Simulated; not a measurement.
# Cu2Ge3Mo: what a guessed cell relaxes into, part 4 of 4

Where does this trial cell of Cu2Ge3Mo go when cell and atoms are let free?

DFT PBE, scalar-relativistic, plane waves, PAW. Earlier steps stand in the parts before.

### 6 Changing settings: eigensolver.kind davidson, ecutwfc left out

input.yaml

```yaml
crystal:
  lattice:
    - [5.4237004619, 0.0, 0.0]
    - [-2.7118502309, 4.6970623825, 0.0]
    - [0.0, 0.0, 3.9895037574]
  atoms:
    - { symbol: Cu, position: [0.3333333333, 0.6666666667, 0.0] }
    - { symbol: Cu, position: [0.6666666667, 0.3333333333, 0.0] }
    - { symbol: Ge, position: [0.5, 0.0, 0.5] }
    - { symbol: Ge, position: [0.0, 0.5, 0.5] }
    - { symbol: Ge, position: [0.5, 0.5, 0.5] }
    - { symbol: Mo, position: [0.0, 0.0, 0.0], spin: 2.4 }
kpoints:
  mp_grid: { grid: [12, 12, 10] }
hamiltonian:
  xc: pbe
scf:
  occupations: { method: gaussian, width: 0.1 }
  eigensolver: { kind: davidson }
output:
  forces: true
  eigenvalues: true
  stress: true
magnetization:
  spin_polarized: true
```

On the command line:

```bash
$ dft run input.yaml --threads 1 --pin off --max-ram 2560MiB --backend cpu --events-out ev --progress --plain --runs-dir out
```

The program printed:

```text
Warning: RAYON_NUM_THREADS=1 ignored (pool sized by the plan → 1); use --threads N
Engine: dft, aarch64-unknown-linux-gnu
Pseudopotentials: kind: paw
Pseudopotential: Cu, paw, valence charge 19, recommended cutoff 420 eV (normal), Cu.paw
Pseudopotential: Ge, paw, valence charge 14, recommended cutoff 420 eV (normal), Ge.paw
Pseudopotential: Mo, paw, valence charge 14, recommended cutoff 420 eV (normal), Mo.paw
Functional definition: PBE
  parameter kappa = 0.804
  parameter beta = 0.06672455060314922
  exchange = pbe_x(kappa = kappa, mu = beta*pi^2/3)
  correlation = pbe_c(beta = beta)
Crystal: 6 atoms, lattice volume = 101.634 Å³
Basis set: ecut = 420 eV, 1975 PW (Γ), exchange–correlation on 80×80×54 points (8 copies of the dense FFT grid, shifted against one another)
Bands: 58, of which v1, the nominal top of the filled ones, is band 47 counted from 1 (46 counted from 0)
Symmetry: 24 space group operations
Space group: P6/mmm (ITA 191), of the structure as read, at distance tolerance 4.7e-5 Å
Magnetic group: BNS 191.233 (UNI 1463), of the structure as read, at distance tolerance 4.7e-5 Å
k-points: 114 of 1440
Non-local potential: Cu, projectors of the file, l = 0: 3, l = 1: 2, l = 2: 3, l = 3: 1
Non-local potential: Ge, projectors of the file, l = 0: 2, l = 1: 2, l = 2: 3, l = 3: 1
Non-local potential: Mo, projectors of the file, l = 0: 3, l = 1: 2, l = 2: 2, l = 3: 1
PAW form: soft (Blöchl's): semilocal exchange-correlation on the pseudo side does not see the compensation charge
PAW one-centre angular grid: Cu, 590 points (default); XC on 64 Gauss nodes
PAW one-centre angular grid: Ge, 590 points (default); XC on 64 Gauss nodes
PAW one-centre angular grid: Mo, 590 points (default); XC on 64 Gauss nodes
Initial density: superposition of atomic densities (chi_scale 0.1, normalization cell)
Starting moments: Σ|m| = 2.4 μB on 1 of 6 sites
Initial wavefunctions: pseudopotential atomic-orbital guess
Functional: x = pbe(κ = 0.804, μ = 0.2195149727645171), c = pbe(β = 0.06672455060314922)
iter 1 solved again at ethr=3.15e-2 eV; its pass at ethr=1.00e-1 eV (dr2=2.96e1 eV) is discarded
SCF iter   1: F=—  HF=-31090.661073 eV  |F-HF|=—  |Δ(HF+E_count)|=         —  Δρ=1.02e-1 (↑9.13e-2 ↓1.02e-1)  dr2=2.95e1  dr2_m=5.07e-2  M=2.495 μB ∫|m|=2.628 μB  β_m=0.30  ethr=3.15e-2  ⟨swp⟩=2.2  Hψ=61322  notcnv=0
Mixer restart at iter 1: flushing history
preconditioner: auto → Kerker (q_TF=auto, 2.693 Å⁻¹)  [metal: Δε(μ)=0.004 eV  Ē_g=15.991 eV  σ=0.100 eV  W_gap=0.02  n_scr=32 (ndim 8)  ℏωp=30.8 eV  f_vac=0.000  D(μ)=4.83/eV (n_scr^D=44)]
spin=Collinear: Kerker preconditioning applied to the charge; magnetization (m = ρ↑ − ρ↓) channel mixes plain (no charge-response kernel on spin).
SCF iter   2: F=—  HF=-31088.396401 eV  |F-HF|=—  |Δ(HF+E_count)|=    2.26e0  Δρ=3.26e-2 (↑2.97e-2 ↓3.26e-2)  dr2=3.35e0  dr2_m=2.52e-2  M=2.697 μB ∫|m|=2.867 μB  β_m=0.27  ethr=3.14e-2  ⟨swp⟩=3.0  Hψ=29186  notcnv=0  defer=2
SCF iter   3: F=—  HF=-31087.645536 eV  |F-HF|=—  |Δ(HF+E_count)|=   7.51e-1  Δρ=1.83e-2 (↑1.16e-2 ↓1.83e-2)  dr2=1.53e0  dr2_m=2.66e-2  M=2.732 μB ∫|m|=2.918 μB  β_m=0.46  ethr=3.56e-3  ⟨swp⟩=3.3  Hψ=29951  notcnv=0  defer=33
SCF iter   4: F=—  HF=-31087.292982 eV  |F-HF|=—  |Δ(HF+E_count)|=   3.53e-1  Δρ=9.27e-3 (↑7.26e-3 ↓9.27e-3)  dr2=2.15e-1  dr2_m=2.40e-2  M=2.933 μB ∫|m|=3.185 μB  β_m=0.64  ethr=1.63e-3  ⟨swp⟩=3.5  Hψ=30754  notcnv=0  defer=49
SCF iter   5: F=—  HF=-31087.307471 eV  |F-HF|=—  |Δ(HF+E_count)|=   1.45e-2  Δρ=6.51e-3 (↑6.51e-3 ↓4.19e-3)  dr2=4.24e-2  dr2_m=1.27e-2  M=3.123 μB ∫|m|=3.422 μB  β_m=0.82  ethr=2.28e-4  ⟨swp⟩=3.5  Hψ=30375  notcnv=0  defer=53
iter 6 solved again at ethr=3.41e-6 eV; its pass at ethr=4.51e-5 eV (dr2=3.21e-3 eV) is discarded
SCF iter   6: F=—  HF=-31087.333581 eV  |F-HF|=—  |Δ(HF+E_count)|=   2.61e-2  Δρ=1.81e-3 (↑1.81e-3 ↓1.76e-3)  dr2=3.14e-3  dr2_m=1.51e-3  M=3.205 μB ∫|m|=3.519 μB  β_m=0.82  ethr=3.41e-6  ⟨swp⟩=2.5  Hψ=56636  notcnv=0  defer=3
SCF iter   7: F=—  HF=-31087.333015 eV  |F-HF|=—  |Δ(HF+E_count)|=   5.66e-4  Δρ=8.19e-4 (↑6.57e-4 ↓8.19e-4)  dr2=2.10e-3  dr2_m=7.43e-5  M=3.234 μB ∫|m|=3.557 μB  β_m=0.72  ethr=3.35e-6  ⟨swp⟩=3.3  Hψ=32433  notcnv=0  defer=2
SCF iter   8: F=—  HF=-31087.332720 eV  |F-HF|=—  |Δ(HF+E_count)|=   2.95e-4  Δρ=6.56e-4 (↑5.59e-4 ↓6.56e-4)  dr2=1.59e-3  dr2_m=1.28e-5  M=3.244 μB ∫|m|=3.572 μB  β_m=0.86  ethr=2.24e-6  ⟨swp⟩=3.0  Hψ=28026  notcnv=0
SCF iter   9: F=—  HF=-31087.332593 eV  |F-HF|=—  |Δ(HF+E_count)|=   1.27e-4  Δρ=1.93e-4 (↑1.93e-4 ↓1.69e-4)  dr2=1.12e-4  dr2_m=9.32e-6  M=3.249 μB ∫|m|=3.579 μB  β_m=0.93  ethr=1.69e-6  ⟨swp⟩=2.8  Hψ=24501  notcnv=0  defer=5
SCF iter  10: F=—  HF=-31087.332586 eV  |F-HF|=—  |Δ(HF+E_count)|=   6.84e-6  Δρ=5.76e-5 (↑5.22e-5 ↓5.76e-5)  dr2=8.83e-6  dr2_m=1.67e-7  M=3.252 μB ∫|m|=3.583 μB  β_m=0.96  ethr=1.19e-7  ⟨swp⟩=3.5  Hψ=28307  notcnv=0  defer=2
SCF iter  11: F=—  HF=-31087.332587 eV  |F-HF|=—  |Δ(HF+E_count)|=   1.02e-6  Δρ=2.15e-5 (↑1.98e-5 ↓2.15e-5)  dr2=2.18e-6  dr2_m=1.14e-8  M=3.252 μB ∫|m|=3.583 μB  β_m=0.98  ethr=9.40e-9  ⟨swp⟩=3.2  Hψ=28936  notcnv=0
SCF iter  12: F=—  HF=-31087.332587 eV  |F-HF|=—  |Δ(HF+E_count)|=   1.28e-7  Δρ=3.55e-6 (↑3.55e-6 ↓3.44e-6)  dr2=8.77e-8  dr2_m=5.79e-10  M=3.252 μB ∫|m|=3.583 μB  β_m=0.99  ethr=2.32e-9  ⟨swp⟩=3.0  Hψ=24961  notcnv=0
SCF iter  13: F=—  HF=-31087.332587 eV  |F-HF|=—  |Δ(HF+E_count)|=   8.61e-9  Δρ=4.43e-6 (↑4.43e-6 ↓2.11e-6)  dr2=5.89e-8  dr2_m=3.37e-9  M=3.252 μB ∫|m|=3.584 μB  β_m=0.85  ethr=9.33e-11  ⟨swp⟩=3.8  Hψ=32988  notcnv=0
SCF iter  14: F=-31087.332587 eV  HF=-31087.332587 eV  |F-HF|=2.00e-8  |Δ(HF+E_count)|=   2.18e-9  Δρ=2.26e-6 (↑2.26e-6 ↓8.28e-7)  dr2=2.25e-8  dr2_m=7.05e-10  M=3.252 μB ∫|m|=3.583 μB  ethr=6.27e-11  ⟨swp⟩=3.0  Hψ=26350  notcnv=0
SCF 1 converged in 14 iterations: F = -31087.332587 eV  dr2 = 2.25e-8
  Residual-converged pass: ⟨swp⟩=2.0  Hψ=23489  notcnv=0  max |occ|·‖R‖ = 6.6e-6 eV (tolerance 6.7e-6 eV)  dr2=2.23e-8  dr2_m=7.02e-10  dr2_onsite=2.03e-9  max |Δocc| = 1.4e-9
the search or the solves at the SCF's close seem to have found levels that the self-consistency loop had missed (the run counts 8). By its estimate they hold under 1e-12 electrons; where the run keeps them, the occupations were computed again with them
SCF converged after 14 iterations
Magnetization: 3.2523 μB (48.6262 up, 45.3738 down)
Absolute magnetization: 3.5808 μB (∫|ρ↑−ρ↓|, with the PAW one-centre terms)
Spin contamination: 0.2048 ħ² per cell (⟨S²⟩ above its minimum at these occupations)
Per-site moments (μB) at R_I (Å): [(0.031778278599460065, 1.0460281257983093), (0.03177827859945998, 1.0460281257983093), (-0.010028885663546174, 1.0460281257983093), (-0.010028885663546028, 1.0460281257983093), (-0.010028885663545697, 1.0460281257983093), (2.804270925941417, 1.291692155190634)]
Free energy (F): -31087.332587 eV
Harris-Foulkes:  -31087.332587 eV  (|F-HF|=2.00e-8)
Internal energy: -31087.317530 eV  (E = F + TS)
E sigma→0 (E₀):  -31087.325059 eV
Entropy (-TS):   -0.015057 eV (-2.509 meV/atom)
Fermi energy:    13.468051 eV
--- Per-component energies (eV) ---
  E_band       = -1279.307140
  E_kinetic    = 1371.650876
  E_local      = -17643.755609  (includes V_loc(G=0)·N_el)
  E_nonlocal   = 2182.619405
  E_hartree    = 7723.134045
  E_xc         = -587.152428
  E_vxc        = -650.826349  (∫ρ·V_xc dr)
  E_paw        = -12586.639573  (= ΣΔE_a)
  E_vpaw       = -1985.264310  (= ΣTr[D̂ρ^β])
  E_aug_tail   = 0.001490  (compensation charges beyond the density's cutoff)
  E_ewald      = -11547.175736
  E_smearing   = -0.015057  (= −TS)
  E_closure    = -0.000000  (closes the sum)
  Σ components = -31087.332587   (vs F -31087.332587, Δ=0.00e0)
--- Forces (eV/Å), atoms counted from 1 ---
  atom   1  Cu    -0.00000000    -0.00000000     0.00000000
  atom   2  Cu     0.00000000     0.00000000     0.00000000
  atom   3  Ge    -0.00000000     0.00000000     0.00000000
  atom   4  Ge     0.00000000     0.00000000     0.00000000
  atom   5  Ge    -0.00000000    -0.00000000     0.00000000
  atom   6  Mo     0.00000000     0.00000000     0.00000000
  max |Σ_I F_I| component: 9.25e-18 eV/Å
--- Stress (GPa, compression-positive) ---
       -0.006997       0.000000       0.000000
        0.000000      -0.006997       0.000000
        0.000000       0.000000      -0.001708
  P = ⅓ Tr σ = -0.0052 GPa (-0.052 kbar)
--- Band table (eV; the first three rows and the last of 228) ---
  k-point 0 ↑: bands = ["-99.8836", "-99.8834", "-57.3613", "-57.3608", "-57.2134", "-57.2134", "-57.2105", "-57.2105", "-48.4036", "-22.6006", "-22.6006", "-22.4984", "-11.5461", "-11.4974", "-11.4974", "-11.4447", "-11.3710", "-11.3710", "-11.3683", "-11.3400", "-11.3400", "-11.3152", "-11.3152", "-11.2992", "-11.2870", "-11.2870", "-11.2576", "0.6476", "6.1645", "6.1696", "6.1696", "9.0102", "9.0828", "9.0828", "9.2323", "9.2323", "9.8620", "9.8620", "10.1117", "10.1117", "10.4732", "10.8721", "11.0355", "11.0355", "11.1142", "12.3333", "12.3333", "12.6519", "12.6519", "13.5564", "16.2993", "17.0060", "17.0060", "17.8607", "19.5980", "19.9754", "20.0434", "20.0434"]
  k-point 1 ↑: bands = ["-99.8836", "-99.8834", "-57.3613", "-57.3608", "-57.2134", "-57.2134", "-57.2105", "-57.2105", "-48.4035", "-22.6004", "-22.6004", "-22.4999", "-11.5459", "-11.4974", "-11.4974", "-11.4455", "-11.3709", "-11.3709", "-11.3676", "-11.3400", "-11.3400", "-11.3152", "-11.3152", "-11.2993", "-11.2865", "-11.2865", "-11.2576", "0.7209", "6.1986", "6.1986", "6.2522", "8.7822", "9.0416", "9.0416", "9.2415", "9.2415", "9.8569", "9.8569", "9.9640", "10.1293", "10.1293", "10.8266", "11.0239", "11.0239", "11.4007", "12.4626", "12.4626", "12.5782", "12.5782", "14.0482", "16.5085", "16.5085", "16.5883", "16.7958", "19.7499", "19.7499", "20.0312", "20.8101"]
  k-point 2 ↑: bands = ["-99.8836", "-99.8834", "-57.3613", "-57.3608", "-57.2134", "-57.2134", "-57.2105", "-57.2105", "-48.4034", "-22.6001", "-22.6001", "-22.5039", "-11.5452", "-11.4972", "-11.4972", "-11.4477", "-11.3708", "-11.3708", "-11.3658", "-11.3400", "-11.3400", "-11.3155", "-11.3155", "-11.2996", "-11.2852", "-11.2852", "-11.2576", "0.9300", "6.2767", "6.2767", "6.5049", "7.9295", "8.9372", "8.9372", "9.2680", "9.2680", "9.6439", "9.8578", "9.8578", "10.1871", "10.1871", "10.6762", "10.9762", "10.9762", "11.8197", "12.3433", "12.3433", "12.8369", "12.8369", "14.7040", "15.4387", "15.7210", "15.7210", "17.6492", "18.6032", "18.6032", "20.1865", "20.4753"]
  k-point 113 ↓: bands = ["-99.8306", "-99.8306", "-57.3282", "-57.3282", "-57.1539", "-57.1522", "-57.1522", "-57.1505", "-46.6055", "-20.6002", "-20.6002", "-20.5086", "-11.4702", "-11.4416", "-11.4416", "-11.3973", "-11.3973", "-11.3742", "-11.3742", "-11.3426", "-11.3425", "-11.3403", "-11.3235", "-11.3235", "-11.3190", "-11.3190", "-11.3035", "3.0704", "3.0704", "5.5894", "7.6252", "7.6252", "9.2518", "9.2518", "9.4714", "9.7482", "9.7854", "9.7854", "10.1548", "10.2594", "10.2594", "10.4060", "10.8058", "12.3500", "12.3500", "12.9067", "13.9567", "13.9567", "15.2629", "15.2629", "15.3100", "17.4313", "17.4313", "17.4630", "18.3131", "18.3433", "18.3433", "21.1051"]
```

Wall time 2.4 min (1 thread of Arm Neoverse V2, shared host); peak memory 0.93 GiB.

| run | ending | energy change | pressure (GPa) | gap (eV) | abs. moment (μB) | force (eV/Å) | cycles | time |
| --- | --- | --- | --- | --- | --- | --- | --- | --- |
| step 5 | converged | 0 | 0.0 | 0.00 | 3.58 | 0.00 | - | 10 min |
| variant | converged | 0.0 meV/atom | 0.0 | 0.00 | 3.58 | 0.00 | 14 | 2.4 min |

The changed solver doesn't alter the result here (within 0.5 meV/atom).

### 7 Summary of results

This closing draws on all 4 parts. Changes of volume or cell count from the first structure of part 1.

```
                              quantity                                                                       value
symmetry at the end (tolerance 0.05 Å)                                                space group P6/mmm (No. 191)
                     conventional cell  a = 5.424 Å, b = 5.424 Å, c = 3.990 Å, α = 90.00°, β = 90.00°, γ = 120.00°
                                volume                                                               16.94 Å³/atom
              energy over the elements                                                               +0.67 eV/atom
                       gap on the mesh                                                                none (metal)
                          total moment                                                                3.25 μB/cell
```

In words: The space group P6/mmm (No. 191) is kept, and the volume per atom shrinks by 2.5 % from the first guess. The formation energy is positive, so the separate elements lie lower. No finished test with a distortion of lower symmetry is shown, so the end may be a saddle point. Other magnetic orders were not searched.
